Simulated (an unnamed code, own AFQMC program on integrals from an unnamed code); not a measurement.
**SiGeH3 (doublet): AFQMC on the coupled-cluster ladder at distance Si1–Ge2 = 1.855 Å, cc-pVDZ**

How near does AFQMC come to the top of the ladder for SiGeH3 (doublet)?

Computed with the unnamed code, Gaussian basis, and an in-house AFQMC program on its integrals; all values are calculated. Level: cc-pVDZ, frozen cores.

The runs, in order: PBE (unrestricted); r2SCAN (unrestricted); PBE0 (unrestricted); B3LYP (unrestricted); wB97M-V (unrestricted); B2PLYP (unrestricted); CCSD(T) on UHF; Phaseless AFQMC, CISD trial on UHF; Phaseless AFQMC, single-determinant trial on UHF; Free-projection AFQMC, CISD trial on UHF.

1 further run of the same task is left out (it didn't finish).

## 1. The system

The geometry derives from a PBE0/def2-TZVP stationary point (not a proven minimum). One bond is set to the value named and the two fragments are kept rigid. No spin-orbit coupling is included. The filled d shell of Ge may be among the frozen orbitals whatever the setting's name suggests; the logs give the count.

5 atoms, charge 0, spin multiplicity 2.

Atoms are counted from 1 here; the program's logs count them from 0.

Bond lengths: Si1–Ge2 1.855 Å, Si1–H3 1.492 Å, Si1–H4 1.492 Å, Ge2–H5 1.595 Å. Angles: Ge2–Si1–H3 129.6°, Ge2–Si1–H4 123.5°, H3–Si1–H4 106.9°, Si1–Ge2–H5 86.6°.

## 2. PBE (unrestricted)

Contents of in.yaml:

```yaml
crystal:
  periodic: [false, false, false]
  atoms:
    - {symbol: Si, position_ang: [0.000000, 0.011088, 1.298668]}
    - {symbol: Ge, position_ang: [0.000000, -0.025528, -0.555971]}
    - {symbol: H, position_ang: [0.000000, 1.178750, 2.227701]}
    - {symbol: H, position_ang: [0.000000, -1.216360, 2.146284]}
    - {symbol: H, position_ang: [0.000000, 1.568409, -0.492809]}
basis:
  gaussian: {orbitals: cc-pVDZ}
magnetization: {spin_polarized: true, initial_magnetization: 1}
hamiltonian: {xc: {name: PBE}}
output: {orbitals: {seedname: orbitals}}
```

Launch:

```console
$ dft run in.yaml --threads 1 --pin off --events-out ev --progress --plain --max-ram 1382MiB
```

Standard output:

```text
Functional definition: PBE
  name "PBE"
  cite "Perdew, Burke & Ernzerhof, Phys. Rev. Lett. 77, 3865 (1996) doi:10.1103/PhysRevLett.77.3865"
  parent pbe
  parameter kappa = 0.804
  parameter beta = 0.06672455060314922
  exchange = pbe_x(kappa = kappa, mu = beta*pi^2/3)
  correlation = pbe_c(beta = beta)
787 factors; their error is unknown
mean field evaluation 1: about -64424.4633 eV, gradient 1.4e1 eV
mean field evaluation 2: about -64421.1239 eV, gradient 2.3e1 eV
mean field evaluation 4: about -64425.5069 eV, gradient 7.7e0 eV
mean field evaluation 8: about -64425.9750 eV, gradient 4.0e0 eV
mean field evaluation 16: about -64426.1525 eV, gradient 9.8e-1 eV
mean field evaluation 32: about -64426.1228 eV, gradient 9.2e-1 eV
mean field evaluation 64: about -64423.8227 eV, gradient 7.1e0 eV
mean field -64426.16951332 eV, -2367.6180599885 hartree, gradient 6.9e-6 eV, S^2 0.755802; 8 other end points of the search recorded, 0 dependent functions left out
reference -64426.16954335 eV, -2367.6180610920 hartree; 25, 24 occupied and 35, 36 virtual orbitals, 787 factors
Total energy: -64426.16954335 eV, -2367.6180610920 hartree
```

Run time: 12 s. Hardware: 1 thread of Arm Neoverse V2, shared host.

From the report: ⟨S²⟩ of the determinant 0.756 (pure doublet: 0.75).

## 3. r2SCAN (unrestricted)

in.yaml, as its differences from that of step 2:

```diff
@@ -11,3 +11,2 @@
 magnetization: {spin_polarized: true, initial_magnetization: 1}
-hamiltonian: {xc: {name: PBE}}
-output: {orbitals: {seedname: orbitals}}
+hamiltonian: {xc: {name: r2SCAN}}
```

The command is unchanged.

Standard output:

```text
Functional definition: r2SCAN
  name "r2SCAN"
  cite "Furness, Kaplan, Ning, Perdew & Sun, J. Phys. Chem. Lett. 11, 8208 (2020) doi:10.1021/acs.jpclett.0c02405"
  cite "Furness, Kaplan, Ning, Perdew & Sun, J. Phys. Chem. Lett. 11, 9248 (2020) doi:10.1021/acs.jpclett.0c03077"
  parent r2scan
  parameter k0 = 0.174
  parameter k1 = 0.065
  parameter a1 = 4.9479
  exchange = r2scan_x(k0 = k0, k1 = k1, a1 = a1)
  correlation = r2scan_c
787 factors; their error is unknown
mean field evaluation 1: about -64436.6752 eV, gradient 1.2e1 eV
mean field evaluation 2: about -64434.3144 eV, gradient 1.9e1 eV
mean field evaluation 4: about -64437.8670 eV, gradient 2.0e0 eV
mean field evaluation 8: about -64437.9069 eV, gradient 1.0e-1 eV
mean field evaluation 16: about -64437.8974 eV, gradient 2.2e-4 eV
mean field evaluation 32: about -64437.8576 eV, gradient 5.3e-5 eV
mean field -64437.90721102 eV, -2368.0494124227 hartree, gradient 1.4e-6 eV, S^2 0.766766; 5 other end points of the search recorded, 0 dependent functions left out
reference -64437.90722088 eV, -2368.0494127851 hartree; 25, 24 occupied and 35, 36 virtual orbitals, 787 factors
Total energy: -64437.90722088 eV, -2368.0494127851 hartree
```

Wall time 26 s (1 thread of Arm Neoverse V2, shared host).

From the report: ⟨S²⟩ of the determinant 0.767 (pure doublet: 0.75).

## 4. PBE0 (unrestricted)

in.yaml, as its differences from that of step 3:

```diff
@@ -11,2 +11,3 @@
 magnetization: {spin_polarized: true, initial_magnetization: 1}
-hamiltonian: {xc: {name: r2SCAN}}
+hamiltonian: {xc: {name: PBE0}}
+output: {orbitals: {seedname: orbitals}}
```

Launched as before.

Standard output:

```text
Functional definition: PBE0
  name "PBE0"
  cite "Adamo & Barone, J. Chem. Phys. 110, 6158 (1999) doi:10.1063/1.478522"
  cite "Perdew, Burke & Ernzerhof, Phys. Rev. Lett. 77, 3865 (1996) doi:10.1103/PhysRevLett.77.3865"
  parent pbe
  parameter a = 0.25
  parameter kappa = 0.804
  parameter beta = 0.06672455060314922
  exchange = (1 - a)*pbe_x(kappa = kappa, mu = beta*pi^2/3) + a*exact_x
  correlation = pbe_c(beta = beta)
640 factors; integrals over basis functions are off by at most 1.3e-3 eV
mean field evaluation 1: about -64427.5097 eV, gradient 9.9e0 eV
mean field evaluation 2: about -64427.2700 eV, gradient 1.2e1 eV
mean field evaluation 4: about -64428.4010 eV, gradient 6.4e-1 eV
mean field evaluation 8: about -64428.4403 eV, gradient 6.5e-2 eV
mean field evaluation 16: about -64428.4406 eV, gradient 5.5e-4 eV
mean field evaluation 32: about -64428.4618 eV, gradient 1.0e-1 eV
mean field evaluation 64: about -64428.4581 eV, gradient 2.5e-5 eV
mean field -64428.47331616 eV, -2367.7027231810 hartree, gradient 4.9e-6 eV, S^2 0.766368; 6 other end points of the search recorded, 0 dependent functions left out
reference -64428.47333901 eV, -2367.7027240210 hartree; 25, 24 occupied and 35, 36 virtual orbitals, 640 factors
Total energy: -64428.47333901 eV, -2367.7027240210 hartree
```

Run time: 17 s. Hardware: 1 thread of Arm Neoverse V2, shared host.

From the report: ⟨S²⟩ of the determinant 0.766 (pure doublet: 0.75).

## 5. B3LYP (unrestricted)

in.yaml, as its differences from that of step 4:

```diff
@@ -11,3 +11,2 @@
 magnetization: {spin_polarized: true, initial_magnetization: 1}
-hamiltonian: {xc: {name: PBE0}}
-output: {orbitals: {seedname: orbitals}}
+hamiltonian: {xc: {name: B3LYP}}
```

Launched as before.

Standard output:

```text
Functional definition: B3LYP
  name "B3LYP"
  cite "Stephens, Devlin, Chabalowski & Frisch, J. Phys. Chem. 98, 11623 (1994) doi:10.1021/j100096a001"
  cite "Becke, Phys. Rev. A 38, 3098 (1988) doi:10.1103/PhysRevA.38.3098"
  cite "Lee, Yang & Parr, Phys. Rev. B 37, 785 (1988) doi:10.1103/PhysRevB.37.785"
  cite "Vosko, Wilk & Nusair, Can. J. Phys. 58, 1200 (1980) doi:10.1139/p80-159"
  parameter a0 = 0.2
  parameter ax = 0.72
  parameter ac = 0.81
  exchange = (1 - a0 - ax)*slater_x + ax*b88_x + a0*exact_x
  correlation = (1 - ac)*vwn_rpa_c + ac*lyp_c
640 factors; integrals over basis functions are off by at most 1.3e-3 eV
mean field evaluation 1: about -64440.3120 eV, gradient 6.9e0 eV
mean field evaluation 2: about -64440.6658 eV, gradient 3.3e0 eV
mean field evaluation 4: about -64440.7566 eV, gradient 1.2e-1 eV
mean field evaluation 8: about -64440.7848 eV, gradient 7.0e-3 eV
mean field evaluation 16: about -64440.7848 eV, gradient 1.2e-4 eV
mean field evaluation 32: about -64440.7965 eV, gradient 1.5e-5 eV
mean field evaluation 64: about -64440.7641 eV, gradient 4.1e-1 eV
mean field -64440.79648805 eV, -2368.1555913950 hartree, gradient 3.5e-6 eV, S^2 0.759211; 7 other end points of the search recorded, 0 dependent functions left out
reference -64440.79670148 eV, -2368.1555992387 hartree; 25, 24 occupied and 35, 36 virtual orbitals, 640 factors
Total energy: -64440.79670148 eV, -2368.1555992387 hartree
```

Run time: 12 s. Hardware: 1 thread of Arm Neoverse V2, shared host.

From the report: ⟨S²⟩ of the determinant 0.759 (pure doublet: 0.75).

## 6. wB97M-V (unrestricted)

in.yaml, as its differences from that of step 5:

```diff
@@ -11,2 +11,3 @@
 magnetization: {spin_polarized: true, initial_magnetization: 1}
-hamiltonian: {xc: {name: B3LYP}}
+hamiltonian: {xc: {name: wB97M-V}}
+output: {orbitals: {seedname: orbitals}}
```

Launched as before.

Standard output:

```text
Functional definition: wB97M-V
  name "wB97M-V"
  cite "Mardirossian & Head-Gordon, J. Chem. Phys. 144, 214110 (2016) doi:10.1063/1.4952647"
  cite "Becke, J. Chem. Phys. 107, 8554 (1997) doi:10.1063/1.475007"
  cite "Vydrov & Van Voorhis, J. Chem. Phys. 133, 244103 (2010) doi:10.1063/1.3521275"
  # Of w^i u^j: cxij and so on, Table III.
  parameter omega = 0.3/bohr
  parameter cx = 0.15
  parameter cx01 = 1.007
  parameter cx10 = 0.259
  parameter css00 = 0.443
  parameter css04 = -1.437
  parameter css10 = -4.535
  parameter css20 = -3.390
  parameter css43 = 4.278
  parameter cos00 = 1.000
  parameter cos10 = 1.358
  parameter cos20 = 2.924
  parameter cos21 = -8.812
  parameter cos60 = -1.390
  parameter cos61 = 9.142
  parameter b = 6.0
  parameter c = 0.01
  gx(w, u) = 1 - cx + cx01*u + cx10*w
  gss(w, u) = css00 + css04*u^4 + css10*w + css20*w^2 + css43*w^4*u^3
  gos(w, u) = cos00 + cos10*w + (cos20 + cos21*u)*w^2 + (cos60 + cos61*u)*w^6
  exchange = spin_sum(e_x_unif_sr(omega)*gx(b97_w, b97_u_x)) + cx*exact_x_sr(omega) + exact_x_lr(omega)
  correlation = spin_sum(e_c_pw_mod_same_spin*gss(b97_w, b97_u_same))
      + integral(e_c_pw_mod_opposite_spin*gos(b97_w_opposite, b97_u_opposite)) + vv10(b, c)
640 factors; integrals over basis functions are off by at most 1.3e-3 eV
202 factors; integrals over basis functions are off by at most 5.9e-6 eV
mean field evaluation 1: about -64434.3697 eV, gradient 6.7e0 eV
mean field evaluation 2: about -64434.7571 eV, gradient 3.5e0 eV
mean field evaluation 4: about -64434.8752 eV, gradient 3.3e-1 eV
mean field evaluation 8: about -64434.9030 eV, gradient 7.5e-2 eV
mean field evaluation 16: about -64434.9034 eV, gradient 3.4e-4 eV
mean field evaluation 32: about -64434.9254 eV, gradient 1.1e0 eV
mean field evaluation 64: about -64434.9456 eV, gradient 1.7e-6 eV
mean field -64434.94557642 eV, -2367.9405743586 hartree, gradient 1.7e-6 eV, S^2 0.751736; 2 other end points of the search recorded, 0 dependent functions left out
reference -64434.94561139 eV, -2367.9405756437 hartree; 25, 24 occupied and 35, 36 virtual orbitals, 640 factors
Total energy: -64434.94561139 eV, -2367.9405756437 hartree
```

Wall time 76 s (1 thread of Arm Neoverse V2, shared host); peak memory 0.29 GiB.

From the report: ⟨S²⟩ of the determinant 0.752 (pure doublet: 0.75).

## 7. B2PLYP (unrestricted)

in.yaml, as its differences from that of step 6:

```diff
@@ -11,3 +11,3 @@
 magnetization: {spin_polarized: true, initial_magnetization: 1}
-hamiltonian: {xc: {name: wB97M-V}}
-output: {orbitals: {seedname: orbitals}}
+hamiltonian: {xc: {name: B2PLYP}}
+correlation: {electrons: outside_noble_gas}
```

Launched as before.

Standard output:

```text
Functional definition: B2PLYP
  name "B2PLYP"
  cite "Grimme, J. Chem. Phys. 124, 034108 (2006) doi:10.1063/1.2148954"
  cite "Becke, Phys. Rev. A 38, 3098 (1988) doi:10.1103/PhysRevA.38.3098"
  cite "Lee, Yang & Parr, Phys. Rev. B 37, 785 (1988) doi:10.1103/PhysRevB.37.785"
  parameter a = 0.53
  parameter c = 0.27
  exchange = (1 - a)*b88_x + a*exact_x
  correlation = (1 - c)*lyp_c + c*(mp2_os + mp2_ss)
640 factors; integrals over basis functions are off by at most 1.3e-3 eV
mean field evaluation 1: about -64421.4779 eV, gradient 7.8e0 eV
mean field evaluation 2: about -64421.4907 eV, gradient 7.8e0 eV
mean field evaluation 4: about -64422.1288 eV, gradient 1.2e0 eV
mean field evaluation 8: about -64422.1508 eV, gradient 1.0e-1 eV
mean field evaluation 16: about -64422.1519 eV, gradient 4.7e-4 eV
mean field evaluation 32: about -64422.1520 eV, gradient 9.6e-2 eV
mean field evaluation 64: about -64422.2401 eV, gradient 7.2e-2 eV
mean field -64422.24058830 eV, -2367.4736746572 hartree, gradient 2.1e-6 eV, S^2 0.754771; 3 other end points of the search recorded, 0 dependent functions left out
19 core orbitals not correlated: weight in the atoms' cores, before any rotation towards them, 0.998 or more for the frozen orbitals, at most 0.001 for the correlated occupied ones
reference -64422.24072569 eV, -2367.4736797061 hartree; 6, 5 occupied and 35, 36 virtual orbitals, 640 factors
second order -5.70598635 eV of doubles, -0.00000000 eV of singles
Total energy: -64423.78134201 eV, -2367.5302963114 hartree
```

It took 17 s on 1 thread of Arm Neoverse V2, shared host.

From the report: ⟨S²⟩ of the determinant 0.755 (pure doublet: 0.75).

(Continued in part 2 of 2.)
